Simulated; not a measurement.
# BGeH₄ (doublet): correlated methods under varied settings at distance Ge1–B2 = 1.974 Å

What do other methods and options give for BGeH₄ (doublet) at this geometry, and how long do they take?

Computed with an electronic-structure code, Gaussian basis. Level: the settings change from run to run.

19 further runs of the same task are left out: 1 for a mislabelled method, 15 that didn't finish, 3 set aside as unsound or not needed.

## 1. What is computed

The geometry derives from a PBE0/def2-TZVP stationary point (not a proven minimum). One bond is set to the value named and the two fragments are kept rigid. No spin-orbit coupling is included. The filled d shell of Ge may be among the frozen orbitals whatever the setting's name suggests; the logs give the count.

6 atoms, charge 0, spin multiplicity 2.

Atoms are counted from 1 here; the program's logs count them from 0.

Bond lengths: Ge1–B2 1.974 Å, Ge1–H3 1.536 Å, Ge1–H4 1.536 Å, B2–H5 1.193 Å, B2–H6 1.193 Å. Angles: B2–Ge1–H3 125.2°, B2–Ge1–H4 125.2°, H3–Ge1–H4 109.7°, Ge1–B2–H5 119.1°, Ge1–B2–H6 119.1°, H5–B2–H6 121.9°.

As a file:

```xyz
6
charge 0, multiplicity 2
Ge    0.00000    0.00000    0.28233
B     0.00000    0.00000   -1.69122
H     0.00000    1.25526    1.16698
H     0.00000   -1.25526    1.16698
H     0.00000    1.04237   -2.27063
H     0.00000   -1.04237   -2.27063
```

## 2. CCSD(T) on ROHF/6-31G*

The input, in.yaml:

```yaml
crystal:
  periodic: [false, false, false]
  atoms:
    - {symbol: Ge, position_ang: [0.000000, 0.000000, 0.282333]}
    - {symbol: B, position_ang: [0.000000, 0.000000, -1.691224]}
    - {symbol: H, position_ang: [0.000000, 1.255258, 1.166980]}
    - {symbol: H, position_ang: [0.000000, -1.255258, 1.166980]}
    - {symbol: H, position_ang: [0.000000, 1.042369, -2.270633]}
    - {symbol: H, position_ang: [0.000000, -1.042369, -2.270633]}
basis:
  gaussian: {orbitals: "6-31G*"}
magnetization: {spin_polarized: false, initial_magnetization: 1}
correlation: {method: ccsd_t, electrons: outside_noble_gas}
output: {forces: true}
```

On the command line:

```console
> dft run in.yaml --threads 1 --pin off --events-out ev --progress --plain --max-ram 2393MiB
```

The program printed (excerpt; [...] marks lines left out):

```text
Functional definition: HF
  name "HF"
  cite "Fock, Z. Phys. 61, 126 (1930) doi:10.1007/BF01340294"
  parent pbe
[...]
577 factors; integrals over basis functions are off by at most 6.1e-4 eV
[...]
mean field -57198.98712667 eV, -2102.0240060390 hartree, gradient 5.2e-6 eV, S^2 0.750000; 0 other end points of the search recorded, 0 dependent functions left out
[...]
15 core orbitals not correlated: weight in the atoms' cores, before any rotation towards them, 1.000 or more for the frozen orbitals, at most 0.000 for the correlated occupied ones
reference -57198.98712667 eV, -2102.0240060390 hartree; 6, 5 occupied and 37, 38 virtual orbitals, 577 factors
second order -3.93993944 eV of doubles, -0.03848455 eV of singles
cycle   1  -4.62484475 eV  change   -6.5e-1 eV  update   6.7e-2
[...]
cycle  12  -4.89542633 eV  change    2.0e-7 eV  update   6.1e-7
perturbative correction -0.13584494 eV, -0.0049922095 hartree
[...]
Total energy: -57204.01839793 eV, -2102.2089018478 hartree
Atom 0 at     0.000000     0.000000     0.282333 Å, force    -0.000000     0.000000     0.098718 eV/Å
Atom 1 at     0.000000     0.000000    -1.691224 Å, force    -0.000000    -0.000000    -0.278357 eV/Å
Atom 2 at     0.000000     1.255258     1.166980 Å, force    -0.000000     0.308328     0.180936 eV/Å
Atom 3 at     0.000000    -1.255258     1.166980 Å, force    -0.000000    -0.308328     0.180936 eV/Å
Atom 4 at     0.000000     1.042369    -2.270633 Å, force     0.000000     0.051913    -0.091116 eV/Å
Atom 5 at     0.000000    -1.042369    -2.270633 Å, force    -0.000000    -0.051913    -0.091116 eV/Å
Dipole moment:     0.000000     0.000000     0.143774 e Å
```

Wall time 6.5 s (1 thread of Arm Neoverse V1, shared host).

From the report: correlation -5.0313 eV; T1 0.018; largest double amplitude 0.04.

## 3. CCSD on ROHF/cc-pVDZ

in.yaml, as its differences from that of step 2:

```diff
@@ -10,5 +10,5 @@
 basis:
-  gaussian: {orbitals: "6-31G*"}
+  gaussian: {orbitals: cc-pVDZ}
 magnetization: {spin_polarized: false, initial_magnetization: 1}
-correlation: {method: ccsd_t, electrons: outside_noble_gas}
+correlation: {method: ccsd, electrons: valence}
 output: {forces: true}
```

Launched as before.

The program printed (excerpt; [...] marks lines left out):

```text
Functional definition: HF
  name "HF"
  cite "Fock, Z. Phys. 61, 126 (1930) doi:10.1007/BF01340294"
  parent pbe
[...]
630 factors; integrals over basis functions are off by at most 1.1e-3 eV
[...]
mean field -57206.09693991 eV, -2102.2852868564 hartree, gradient 2.4e-6 eV, S^2 0.750000; 0 other end points of the search recorded, 0 dependent functions left out
10 core orbitals not correlated: weight in the atoms' cores, before any rotation towards them, 1.000 or more for the frozen orbitals, at most 0.000 for the correlated occupied ones
reference -57206.09693991 eV, -2102.2852868564 hartree; 11, 10 occupied and 40, 41 virtual orbitals, 630 factors
second order -5.22527978 eV of doubles, -0.04075585 eV of singles
cycle   1  -6.00745698 eV  change   -7.4e-1 eV  update   6.7e-2
[...]
cycle  12  -6.30258833 eV  change    2.2e-7 eV  update   5.5e-7
[...]
Total energy: -57212.39952824 eV, -2102.5169027054 hartree
Atom 0 at     0.000000     0.000000     0.282333 Å, force     0.000000     0.000000     0.427066 eV/Å
Atom 1 at     0.000000     0.000000    -1.691224 Å, force     0.000000    -0.000000     0.000569 eV/Å
Atom 2 at     0.000000     1.255258     1.166980 Å, force    -0.000000     0.030996    -0.005749 eV/Å
Atom 3 at     0.000000    -1.255258     1.166980 Å, force     0.000000    -0.030996    -0.005749 eV/Å
Atom 4 at     0.000000     1.042369    -2.270633 Å, force    -0.000000     0.283846    -0.208068 eV/Å
Atom 5 at     0.000000    -1.042369    -2.270633 Å, force    -0.000000    -0.283846    -0.208068 eV/Å
Dipole moment:    -0.000000     0.000000     0.164851 e Å
```

It took 13 s on 1 thread of Arm Neoverse V1, shared host.

From the report: correlation -6.3026 eV; T1 0.012; largest double amplitude 0.03.

## 4. CCSD on UHF/cc-pVDZ

in.yaml, as its differences from that of step 3:

```diff
@@ -11,4 +11,5 @@
   gaussian: {orbitals: cc-pVDZ}
-magnetization: {spin_polarized: false, initial_magnetization: 1}
-correlation: {method: ccsd, electrons: valence}
+magnetization: {spin_polarized: true, initial_magnetization: 1}
+correlation: {method: ccsd, electrons: valence, diis_vectors: 4}
+accuracy: high
 output: {forces: true}
```

Launched as before.

The program printed (excerpt; [...] marks lines left out):

```text
Functional definition: HF
  name "HF"
  cite "Fock, Z. Phys. 61, 126 (1930) doi:10.1007/BF01340294"
  parent pbe
[...]
1352 factors; integrals over basis functions are off by at most 4.6e-9 eV
[...]
mean field -57206.16876799 eV, -2102.2879264896 hartree, gradient 2.3e-8 eV, S^2 0.760259; 0 other end points of the search recorded, 0 dependent functions left out
10 core orbitals not correlated: weight in the atoms' cores, before any rotation towards them, 1.000 or more for the frozen orbitals, at most 0.000 for the correlated occupied ones
reference -57206.16876799 eV, -2102.2879264896 hartree; 11, 10 occupied and 40, 41 virtual orbitals, 1352 factors
second order -5.18104088 eV of doubles, -0.00000000 eV of singles
cycle   1  -5.92542326 eV  change   -7.4e-1 eV  update   6.9e-2
[...]
cycle  22  -6.23269503 eV  change  -5.0e-10 eV  update   1.5e-9
[...]
Total energy: -57212.40146301 eV, -2102.5169738071 hartree
Atom 0 at     0.000000     0.000000     0.282333 Å, force    -0.000000     0.000000     0.428503 eV/Å
Atom 1 at     0.000000     0.000000    -1.691224 Å, force     0.000000     0.000000    -0.000981 eV/Å
Atom 2 at     0.000000     1.255258     1.166980 Å, force     0.000000     0.031159    -0.005664 eV/Å
Atom 3 at     0.000000    -1.255258     1.166980 Å, force     0.000000    -0.031159    -0.005664 eV/Å
Atom 4 at     0.000000     1.042369    -2.270633 Å, force     0.000000     0.284018    -0.208097 eV/Å
Atom 5 at     0.000000    -1.042369    -2.270633 Å, force     0.000000    -0.284018    -0.208097 eV/Å
Dipole moment:    -0.000000    -0.000000     0.164612 e Å
```

Wall time 38 s (1 thread of Arm Neoverse V1, shared host); peak memory 0.44 GiB.

From the report: ⟨S²⟩ of the determinant 0.760 (pure doublet: 0.75); correlation -6.2327 eV; T1 0.012; largest double amplitude 0.03.

## 5. CCSDT(Q)/B on UHF/STO-3G

in.yaml, as its differences from that of step 4:

```diff
@@ -10,6 +10,4 @@
 basis:
-  gaussian: {orbitals: cc-pVDZ}
+  gaussian: {orbitals: STO-3G}
 magnetization: {spin_polarized: true, initial_magnetization: 1}
-correlation: {method: ccsd, electrons: valence, diis_vectors: 4}
-accuracy: high
-output: {forces: true}
+correlation: {method: ccsdt_q_b, electrons: all}
```

Launched as before.

The program printed (excerpt; [...] marks lines left out):

```text
Functional definition: HF
  name "HF"
  cite "Fock, Z. Phys. 61, 126 (1930) doi:10.1007/BF01340294"
  parent pbe
[...]
382 factors; integrals over basis functions are off by at most 4.6e-8 eV
[...]
mean field -56555.75153137 eV, -2078.3855339126 hartree, gradient 2.2e-6 eV, S^2 0.761375; 0 other end points of the search recorded, 0 dependent functions left out
reference -56555.75153137 eV, -2078.3855339126 hartree; 21, 20 occupied and 6, 7 virtual orbitals, 382 factors
second order -1.89715098 eV of doubles, -0.00000000 eV of singles
cycle   1  -2.39706835 eV  change   -5.0e-1 eV  update   6.8e-2
[...]
cycle  16  -2.76068583 eV  change    1.2e-6 eV  update   2.1e-6
perturbative correction -0.00070216 eV, -0.0000258041 hartree
Total energy: -56558.51291936 eV, -2078.4870130496 hartree
```

Wall time 36 s (1 thread of Arm Neoverse V1, shared host); peak memory 1.1 GiB.

From the report: ⟨S²⟩ of the determinant 0.761 (pure doublet: 0.75); correlation -2.7614 eV; T1 0.009; largest double amplitude 0.05.

## 6. All runs side by side

| level | correlated | functions | energy (eV) | time |
| --- | --- | --- | --- | --- |
| CCSD(T) on ROHF/6-31G* | outside noble gas | 58 | -57204.0184 | 6.5 s |
| CCSD on ROHF/cc-pVDZ | valence | 61 | -57212.3995 | 13 s |
| CCSD on UHF/cc-pVDZ | valence | 61 | -57212.4015 | 38 s |
| CCSDT(Q)/B on UHF/STO-3G | all | 27 | -56558.5129 | 36 s |

## 7. Summary of results

| quantity | value |
| --- | --- |
| runs | 4 |
| quickest | CCSD(T) on ROHF/6-31G*, 6.5 s |
| slowest | CCSD on UHF/cc-pVDZ, 38 s |

**Reading.** Total energies in different bases, with other cores or another treatment of relativity can't be set against each other. CCSD on UHF/cc-pVDZ took 6 times as long as CCSD(T) on ROHF/6-31G*; the jobs differ in more than the method.
